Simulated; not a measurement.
# C with one C vacancy: a line through a two-coordinate scan, part 2 of 2

How does the energy of C with one C vacancy (15 atoms in the cell) vary with shift of C12 across the path, along a normal, at path of C12 from its site (0) to the vacancy (1), 1.534 Å = 0.500?

DFT PBEsol, scalar-relativistic, plane waves, PAW.

## Step 6: The run at (0.500, −0.250 Å)

A COD entry behind a cell of this session may itself be a prediction, so a difference from it is no test against experiment.

The input, input.yaml:

```yaml
crystal:
  lattice:
    - [2.4987060507, 0.0, -4.1605867522]
    - [2.4987060507, 0.0, 4.1605867522]
    - [-2.4987060508, -4.327885833, 0.0]
  atoms:
    - { symbol: C, position: [0.3019331363, 0.3647335303, 0.1666666667] }
    - { symbol: C, position: [0.8019331363, 0.8647335303, 0.6666666667] }
    - { symbol: C, position: [0.3019331363, 0.3647335303, 0.6666666667] }
    - { symbol: C, position: [0.8852664697, 0.4480668637, 0.3333333333] }
    - { symbol: C, position: [0.3852664697, 0.9480668637, 0.3333333333] }
    - { symbol: C, position: [0.8852664697, 0.4480668637, 0.8333333333] }
    - { symbol: C, position: [0.3852664697, 0.9480668637, 0.8333333333] }
    - { symbol: C, position: [0.6147335303, 0.0519331363, 0.1666666667] }
    - { symbol: C, position: [0.1147335303, 0.5519331363, 0.1666666667] }
    - { symbol: C, position: [0.6147335303, 0.0519331363, 0.6666666667] }
    - { symbol: C, position: [0.1147335303, 0.5519331363, 0.6666666667] }
    - { symbol: C, position: [0.6875621834, 0.7162667233, 0.2119103505] }
    - { symbol: C, position: [0.1980668637, 0.1352664697, 0.3333333333] }
    - { symbol: C, position: [0.6980668637, 0.6352664697, 0.8333333333] }
    - { symbol: C, position: [0.1980668637, 0.1352664697, 0.8333333333] }
basis:
  ecutwfc: 420
kpoints:
  mp_grid: { grid: [6, 6, 6] }
hamiltonian:
  xc: pbesol
  pseudopotentials: { kind: paw, paw: { folder: soft_1 } }
scf:
  occupations: { method: gaussian, width: 0.05 }
output:
  forces: true
  stress: true
  eigenvalues: true
  write_density: true
  write_potential: true
  elf: true
  volumetric_format: npy
```

On the command line:

```bash
$ dft run input.yaml --threads 4 --pin off --max-ram 8192MiB --backend cpu --events-out ev --progress --plain --runs-dir out
```

Output, shortened:

```text
Warning: <dir> the record states the generating functional pbe (its physics header spells it `PBE`), which answers neither for hamiltonian.xc's functional nor for the pbesol family's — results may be inconsistent (PPs are generated against a specific XC)
Warning: RAYON_NUM_THREADS=4 ignored (pool sized by the plan → 4); use --threads N
[...]
Pseudopotentials: kind: paw
Pseudopotential: C, paw, valence charge 4, recommended cutoff 420 eV (normal), <dir>
Functional definition: PBEsol
[...]
Crystal: 15 atoms, lattice volume = 89.986 Å³
Basis set: ecut = 420 eV, 1751 PW (Γ), exchange–correlation on 72×72×72 points (8 copies of the dense FFT grid, shifted against one another)
Bands: 45, of which v1, the nominal top of the filled ones, is band 30 counted from 1 (29 counted from 0)
Symmetry: 1 space group operations
Space group: P1 (ITA 1), of the structure as read, at distance tolerance 4.5e-5 Å
k-points: 112 of 216 (time reversal used)
[...]
SCF iter   1: F=—  HF=-3693.784826 eV  |F-HF|=—  |Δ(HF+E_count)|=         —  Δρ=1.24e-1  dr2=1.08e1  ethr=3.10e-3  ⟨swp⟩=5.9  Hψ=20549  notcnv=0  defer=454
[...]
SCF iter   9: F=-3690.032131 eV  HF=-3690.032131 eV  |F-HF|=1.55e-8  |Δ(HF+E_count)|=   2.93e-8  Δρ=5.39e-6  dr2=3.04e-8  ethr=1.67e-10  ⟨swp⟩=17.7  Hψ=38549  notcnv=0
[...]
SCF converged after 9 iterations
Free energy (F): -3690.032131 eV
[...]
E sigma→0 (E₀):  -3690.031294 eV
Entropy (-TS):   -0.001673 eV (-0.112 meV/atom)
Fermi energy:    12.517436 eV
[...]
--- Forces (eV/Å), atoms counted from 1 ---
  atom   1  C     -0.34379425     2.31654034     2.07029491
  atom   2  C      0.68287542    -2.53081750     1.76521308
  atom   3  C     -0.82755388     0.93109332    -0.05262592
  atom   4  C      0.56872484     1.57043240    -3.06024448
  atom   5  C     -0.25311093     0.19892779     1.43280710
  atom   6  C      0.14607953    -0.12209225     0.12726884
  atom   7  C     -0.12130394    -0.17309619    -0.94171414
  atom   8  C     -1.43538631    -1.41651191     2.20036910
[...]
--- Stress (GPa, compression-positive) ---
      -27.343407     -16.700795     -16.039990
      -16.700794      -7.541133      -8.490080
      -16.039990      -8.490078       0.211495
  P = ⅓ Tr σ = -11.5577 GPa (-115.577 kbar)
--- Band table (eV; the first three rows and the last of 112) ---
[...]
```

It took 14 s on 4 threads of Arm Neoverse V2, shared host; peak memory 0.6 GiB.

## Step 7: Point (0.500, −0.125 Å)

input.yaml, as its differences from that of step 6:

```diff
@@ -17,3 +17,3 @@
     - { symbol: C, position: [0.1147335303, 0.5519331363, 0.6666666667] }
-    - { symbol: C, position: [0.6875621834, 0.7162667233, 0.2119103505] }
+    - { symbol: C, position: [0.7187810917, 0.7331333616, 0.2309551753] }
     - { symbol: C, position: [0.1980668637, 0.1352664697, 0.3333333333] }
```

On the command line:

```bash
$ dft run input.yaml --threads 4 --pin off --max-ram 8192MiB --backend cpu --events-out ev --progress --plain --runs-dir out
```

Output, shortened:

```text
Warning: <dir> the record states the generating functional pbe (its physics header spells it `PBE`), which answers neither for hamiltonian.xc's functional nor for the pbesol family's — results may be inconsistent (PPs are generated against a specific XC)
Warning: RAYON_NUM_THREADS=4 ignored (pool sized by the plan → 4); use --threads N
[...]
[... 3 set-up lines as earlier in the session ...]
[...]
Crystal: 15 atoms, lattice volume = 89.986 Å³
Basis set: ecut = 420 eV, 1751 PW (Γ), exchange–correlation on 72×72×72 points (8 copies of the dense FFT grid, shifted against one another)
Bands: 45, of which v1, the nominal top of the filled ones, is band 30 counted from 1 (29 counted from 0)
[... 2 set-up lines as earlier in the session ...]
k-points: 112 of 216 (time reversal used)
[...]
SCF iter   1: F=—  HF=-3694.004522 eV  |F-HF|=—  |Δ(HF+E_count)|=         —  Δρ=1.24e-1  dr2=1.08e1  ethr=3.10e-3  ⟨swp⟩=5.9  Hψ=20608  notcnv=0  defer=432
[...]
SCF iter   9: F=-3690.255469 eV  HF=-3690.255469 eV  |F-HF|=5.50e-9  |Δ(HF+E_count)|=   1.74e-8  Δρ=4.11e-6  dr2=1.63e-8  ethr=1.67e-10  ⟨swp⟩=17.4  Hψ=37984  notcnv=0
[...]
SCF converged after 9 iterations
Free energy (F): -3690.255469 eV
[...]
E sigma→0 (E₀):  -3690.254864 eV
Entropy (-TS):   -0.001210 eV (-0.081 meV/atom)
Fermi energy:    12.507741 eV
[...]
--- Forces (eV/Å), atoms counted from 1 ---
  atom   1  C     -0.80199452     2.19610358     1.98470306
  atom   2  C      0.85287103    -2.43323465     1.78562945
  atom   3  C     -0.54676116     0.46419570    -0.08812957
  atom   4  C      0.76874819     1.61889798    -2.84261381
  atom   5  C     -0.07874043     0.20601697     1.06542395
  atom   6  C      0.13800523    -0.07847476     0.13319869
  atom   7  C     -0.12322456    -0.17580807    -1.05072048
  atom   8  C     -1.20201137    -1.53802903     2.40142747
[...]
--- Stress (GPa, compression-positive) ---
      -28.847546     -16.026196     -16.015182
      -16.026196      -8.383088      -8.895767
      -16.015182      -8.895765      -0.461112
  P = ⅓ Tr σ = -12.5639 GPa (-125.639 kbar)
--- Band table (eV; the first three rows and the last of 112) ---
[...]
```

Run time: 15 s. Hardware: 4 threads of Arm Neoverse V2, shared host; peak memory 0.6 GiB.

## Step 8: The run at (0.500, 0.000 Å)

input.yaml, as its differences from that of step 7:

```diff
@@ -17,3 +17,3 @@
     - { symbol: C, position: [0.1147335303, 0.5519331363, 0.6666666667] }
-    - { symbol: C, position: [0.7187810917, 0.7331333616, 0.2309551753] }
+    - { symbol: C, position: [0.75, 0.75, 0.25] }
     - { symbol: C, position: [0.1980668637, 0.1352664697, 0.3333333333] }
```

On the command line:

```bash
$ dft run input.yaml --threads 4 --pin off --max-ram 8192MiB --backend cpu --events-out ev --progress --plain --runs-dir out
```

Output, shortened:

```text
Warning: <dir> the record states the generating functional pbe (its physics header spells it `PBE`), which answers neither for hamiltonian.xc's functional nor for the pbesol family's — results may be inconsistent (PPs are generated against a specific XC)
Warning: RAYON_NUM_THREADS=4 ignored (pool sized by the plan → 4); use --threads N
[...]
[... 3 set-up lines as earlier in the session ...]
[...]
Crystal: 15 atoms, lattice volume = 89.986 Å³
Basis set: ecut = 420 eV, 1751 PW (Γ), exchange–correlation on 72×72×72 points (8 copies of the dense FFT grid, shifted against one another)
Bands: 45, of which v1, the nominal top of the filled ones, is band 30 counted from 1 (29 counted from 0)
Symmetry: 2 space group operations
Space group: P-1 (ITA 2), of the structure as read, at distance tolerance 4.5e-5 Å
k-points: 112 of 216
[...]
SCF iter   1: F=—  HF=-3694.074434 eV  |F-HF|=—  |Δ(HF+E_count)|=         —  Δρ=1.24e-1  dr2=1.08e1  ethr=3.10e-3  ⟨swp⟩=5.9  Hψ=20641  notcnv=0  defer=408
[...]
SCF iter   7: F=-3690.325956 eV  HF=-3690.325956 eV  |F-HF|=4.55e-9  |Δ(HF+E_count)|=   3.13e-7  Δρ=4.81e-6  dr2=1.27e-8  ethr=1.67e-10  ⟨swp⟩=17.6  Hψ=39938  notcnv=0
[...]
SCF converged after 7 iterations
Free energy (F): -3690.325956 eV
[...]
E sigma→0 (E₀):  -3690.325303 eV
Entropy (-TS):   -0.001305 eV (-0.087 meV/atom)
Fermi energy:    12.507302 eV
[...]
--- Forces (eV/Å), atoms counted from 1 ---
  atom   1  C     -1.44129270     2.14211851     1.93786003
  atom   2  C      1.01311071    -2.30068547     1.78214015
  atom   3  C     -0.23551623    -0.00152803    -0.11169138
  atom   4  C      0.98240250     1.60937310    -2.62033274
  atom   5  C      0.14506864     0.18605727     0.65919603
  atom   6  C      0.12315351    -0.04523599     0.14975285
  atom   7  C     -0.12196141    -0.17907388    -1.14287204
  atom   8  C     -0.98240250    -1.60937310     2.62033274
[...]
--- Stress (GPa, compression-positive) ---
      -29.323920     -15.759413     -16.016483
      -15.759412      -8.695646      -9.070441
      -16.016482      -9.070439      -0.678397
  P = ⅓ Tr σ = -12.8993 GPa (-128.993 kbar)
--- Band table (eV; the first three rows and the last of 112) ---
[...]
```

Wall time 8.4 s (4 threads of Arm Neoverse V2, shared host); peak memory 0.62 GiB.

## Step 9: The line in numbers

This closing draws on all 2 parts.

| shift of C12 across the path, along a normal (Å) | step | energy (eV) | slope (eV per Å) | pressure (GPa) | largest force on an atom (eV/Å) |
| --- | --- | --- | --- | --- | --- |
| −0.500 | 3 | 1.30 | −5.7 | −7.54 | 5.75 |
| −0.375 | 4 | 0.70 | −4.0 | −9.88 | 4.21 |
| −0.250 | 6 | 0.29 | −2.5 | −11.56 | 3.93 |
| −0.125 | 7 | 0.07 | −1.1 | −12.56 | 3.57 |
| 0.000 | 8 | 0.00 | 0.0 | −12.90 | 3.23 |
| 0.125 | – | 0.07 | 1.1 | −12.56 | 3.57 |
| 0.250 | – | 0.29 | 2.5 | −11.56 | 3.93 |
| 0.375 | – | 0.70 | 4.0 | −9.88 | 4.21 |
| 0.500 | – | 1.30 | 5.7 | −7.54 | 5.75 |

Energies count from the lowest point of the line. Rows without a step come from runs not printed here or follow by symmetry. Slopes come from the forces (and the stress, where the cell changes), not from differences of energies.

| run | outcome |
| --- | --- |
| step 5, run with xc rpbe, pseudopotentials.kind nc, ecutwfc left out, folder left out (against step 4) | converged; the pressure goes from -9.9 to -1.5 GPa; the largest force goes from 4.21 to 4.33 eV/Å |

**Reading.** Along the line the energy is lowest at 0.000 Å. A fit to energies and slopes at the lowest point and its two neighbours puts the minimum at 0.0000 Å, with a curvature of about 8.9 eV per Å². The highest point computed, at −0.500 Å, lies 1.30 eV above the lowest. This is one cut through a surface in two coordinates; the map's lowest point lies off it.
